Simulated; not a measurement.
# TaRu: further runs on a relaxed guess, part 2 of 3

The task, for TaRu: compute bands, density of states and charges, tighten the relaxation, compute its phonons and get its elastic tensor.

DFT PBE, scalar-relativistic, plane waves, PAW. The steps go on from the part before.

### Step 5. Zone-centre modes

File input.yaml:

```yaml
crystal:
  lattice:
    - [3.0611291724, 0.0, 0.0]
    - [0.0, 3.0611291724, 0.0]
    - [0.0, 0.0, 3.4169186906]
  atoms:
    - { symbol: Ta, position: [0.0, 0.0, 0.5] }
    - { symbol: Ru, position: [0.5, 0.5, 0.0] }
basis:
  ecutwfc: 420
kpoints:
  mp_grid: { grid: [18, 18, 16] }
hamiltonian:
  xc: pbe
scf:
  occupations: { method: fermi_dirac, width: 0.15 }
output:
  eigenvalues: true
phonons:
  method: dfpt
  eigenvectors: true
```

On the command line:

```
$ dft run input.yaml --threads 1 --pin off --max-ram 2560MiB --backend cpu --events-out ev --progress --plain --runs-dir out
```

The log of the run:

```text
Warning: RAYON_NUM_THREADS=1 ignored (pool sized by the plan → 1); use --threads N
zone centre: on kpoints.mp_grid the ground state, and the responses unless they are solved on pairs of k-points, stand on 900 of the mesh's 5184 k-points, reduced under 8 symmetry operations, with k and −k counted as one. Each operation leaves every solved displacement unchanged or reverses it
Engine: dft, x86_64-unknown-linux-gnu
Pseudopotentials: kind: paw
Pseudopotential: Ta, paw, valence charge 13, recommended cutoff 420 eV (normal), Ta.paw
Pseudopotential: Ru, paw, valence charge 16, recommended cutoff 420 eV (normal), Ru.paw
Functional definition: PBE
  parameter kappa = 0.804
  parameter beta = 0.06672455060314922
  exchange = pbe_x(kappa = kappa, mu = beta*pi^2/3)
  correlation = pbe_c(beta = beta)
Crystal: 2 atoms, lattice volume = 32.018 Å³
Basis set: ecut = 420 eV, 643 PW (Γ), exchange–correlation on 48×48×48 points (8 copies of the dense FFT grid, shifted against one another)
Bands: 19, of which v1, the nominal top of the filled ones, is band 15 counted from 1 (14 counted from 0)
Symmetry: 16 space group operations
k-points: 900 of 5184 (irreducible under 8 space group operations)
Non-local potential: Ta, projectors of the file, l = 0: 3, l = 1: 2, l = 2: 2, l = 3: 1
Non-local potential: Ru, projectors of the file, l = 0: 3, l = 1: 2, l = 2: 2, l = 3: 1
PAW form: soft (Blöchl's): semilocal exchange-correlation on the pseudo side does not see the compensation charge
PAW one-centre angular grid: Ta, 590 points (default); XC on 64 Gauss nodes
PAW one-centre angular grid: Ru, 590 points (default); XC on 64 Gauss nodes
Initial density: superposition of atomic densities (neutral atoms: chi_scale 0, normalization atom), corrected by the library's trained network
Initial wavefunctions: pseudopotential atomic-orbital guess
Functional: x = pbe(κ = 0.804, μ = 0.2195149727645171), c = pbe(β = 0.06672455060314922)
SCF iter   1: F=—  HF=-15811.627590 eV  |F-HF|=—  |Δ(HF+E_count)|=         —  Δρ=3.45e-3  dr2=3.39e-3  ethr=1.77e-3  ⟨swp⟩=5.0  Hψ=69755  notcnv=0
preconditioner: auto → none  [metal: Δε(μ)=0.008 eV  Ē_g=5.488 eV  σ=0.150 eV  W_gap=0.01  n_scr=6 (ndim 8)  ℏωp=23.7 eV  f_vac=0.000  D(μ)=1.92/eV (n_scr^D=18)  sad-step TF]
SCF iter   2: F=—  HF=-15811.628774 eV  |F-HF|=—  |Δ(HF+E_count)|=   1.18e-3  Δρ=2.29e-3  dr2=2.28e-3  ethr=1.17e-5  ⟨swp⟩=2.0  Hψ=35376  notcnv=0
SCF iter   3: F=—  HF=-15811.628587 eV  |F-HF|=—  |Δ(HF+E_count)|=   1.87e-4  Δρ=4.56e-4  dr2=5.01e-5  ethr=7.88e-6  ⟨swp⟩=1.2  Hψ=17431  notcnv=0
SCF iter   4: F=—  HF=-15811.628566 eV  |F-HF|=—  |Δ(HF+E_count)|=   2.02e-5  Δρ=2.22e-4  dr2=1.79e-5  ethr=1.73e-7  ⟨swp⟩=2.0  Hψ=30437  notcnv=0
SCF iter   5: F=—  HF=-15811.628566 eV  |F-HF|=—  |Δ(HF+E_count)|=   7.96e-7  Δρ=3.33e-5  dr2=6.72e-8  ethr=6.18e-8  ⟨swp⟩=2.1  Hψ=24378  notcnv=0
SCF iter   6: F=—  HF=-15811.628566 eV  |F-HF|=—  |Δ(HF+E_count)|=   4.69e-7  Δρ=6.24e-6  dr2=9.16e-9  ethr=2.32e-10  ⟨swp⟩=2.1  Hψ=29998  notcnv=0
SCF iter   7: F=—  HF=-15811.628566 eV  |F-HF|=—  |Δ(HF+E_count)|=   1.06e-9  Δρ=6.16e-7  dr2=1.32e-10  ethr=3.16e-11  ⟨swp⟩=2.0  Hψ=23178  notcnv=0
SCF iter   8: F=-15811.628566 eV  HF=-15811.628566 eV  |F-HF|=0.00e0  |Δ(HF+E_count)|=  3.27e-11  Δρ=1.54e-7  dr2=6.37e-12  ethr=1.00e-12  ⟨swp⟩=6.0  Hψ=80663  notcnv=0
SCF 1 converged in 8 iterations: F = -15811.628566 eV  dr2 = 6.37e-12
DFPT response loops at Γ: preconditioner auto → Kerker (q_TF=auto, 2.684 Å⁻¹) (partly filled bands, converged f_vac=0.000); β = 1.00, the filter's whole step (`scf.mixing.beta` (0.50) is not read by the response loops under this deck's `scf.mixing.preconditioner`; to damp them name `kerker` or `kerker_dos`, under which they read `scf.mixing.beta`, and type it under 1.00, their step now; both keys bind the ground state too); Broyden in place of MSR1
SCF converged after 8 iterations
Free energy (F): -15811.628566 eV
Harris-Foulkes:  -15811.628566 eV  (|F-HF|=0.00e0)
Internal energy: -15811.487124 eV  (E = F + TS)
E sigma→0 (E₀):  -15811.557845 eV
Entropy (-TS):   -0.141442 eV (-70.721 meV/atom)
Fermi energy:    21.087561 eV
--- Per-component energies (eV) ---
  E_band       = -179.899132
  E_kinetic    = 879.794748
  E_local      = -1945.549029  (includes V_loc(G=0)·N_el)
  E_nonlocal   = 357.282818
  E_hartree    = 653.287810
  E_xc         = -409.102283
  E_vxc        = -443.358860  (∫ρ·V_xc dr)
  E_paw        = -11857.300015  (= ΣΔE_a)
  E_vpaw       = -334.644441  (= ΣTr[D̂ρ^β])
  E_aug_tail   = -0.000019  (compensation charges beyond the density's cutoff)
  E_ewald      = -3489.901154
  E_smearing   = -0.141442  (= −TS)
  E_closure    = 0.000000  (closes the sum)
  Σ components = -15811.628566   (vs F -15811.628566, Δ=0.00e0)
--- Band table (eV; the first three rows and the last of 900) ---
  k-point 0: bands = ["-51.8013", "-47.2883", "-21.8067", "-21.7540", "-21.7540", "-13.7191", "-13.5766", "-13.5766", "12.5295", "15.3708", "15.6051", "18.7919", "18.7919", "19.6667", "21.5297", "22.8950", "25.3861", "25.4858", "25.4858"]
  k-point 1: bands = ["-51.8012", "-47.2882", "-21.8078", "-21.7536", "-21.7536", "-13.7261", "-13.5770", "-13.5770", "12.6038", "15.4212", "15.6419", "18.8036", "18.8036", "19.6868", "21.4411", "22.8823", "25.2682", "25.2682", "25.3431"]
  k-point 2: bands = ["-51.8007", "-47.2882", "-21.8111", "-21.7525", "-21.7525", "-13.7460", "-13.5781", "-13.5781", "12.8230", "15.5661", "15.7515", "18.8392", "18.8392", "19.7453", "21.1879", "22.8339", "24.7387", "24.7387", "25.2198"]
  k-point 899: bands = ["-51.7742", "-47.2448", "-21.8833", "-21.8833", "-21.8103", "-13.9708", "-13.9708", "-13.8113", "17.3002", "17.7394", "17.7394", "17.9453", "18.6144", "18.6144", "20.7520", "21.4349", "24.7832", "26.2317", "28.6414"]
--- Phonons (Γ-DFPT): 4 representative perturbations + reference, on 900 of 5184 k-points (Σ response iterations 13) ---
  k mesh reduced under 8 symmetry operations, with k and −k counted as one. Each operation leaves every solved displacement unchanged or reverses it
  ASR residual: 2.621e-3 → 0.000e0 eV/Å²; symmetrization residual: 1.140e-5 eV/Å²
  ASR residual per site (eV/Å²): 1.61e-3 2.62e-3
  Γ frequencies (cm⁻¹): 0.00 0.00 0.00 143.65 145.34 145.34
  non-analytic LO–TO correction: not included (Born effective charges unavailable; polar crystals: no LO–TO splitting at Γ)
```

Wall time 3.5 min (1 thread of Intel Xeon at 2.70GHz, shared host); peak memory 1.7 GiB.

Optical levels at the zone centre, without the three acoustic modes (i: imaginary):

```csv
cm⁻¹,meV,modes
144,17.8,1
145,18.0,2
```

Displacements in the lowest optical mode (144 cm⁻¹), eigenvector over the root of the mass, scaled so that the longest move is 1.

```csv
atom,x,y,z
Ta1,0.00,0.00,-0.56
Ru2,0.00,0.00,1.00
```

Displacements in the highest mode (145 cm⁻¹), eigenvector over the root of the mass, scaled so that the longest move is 1. It is one member of a degenerate level, so its direction within the level is arbitrary.

```csv
atom,x,y,z
Ta1,0.00,-0.56,0.00
Ru2,0.00,1.00,0.00
```

(Part 2 of 3 ends here.)
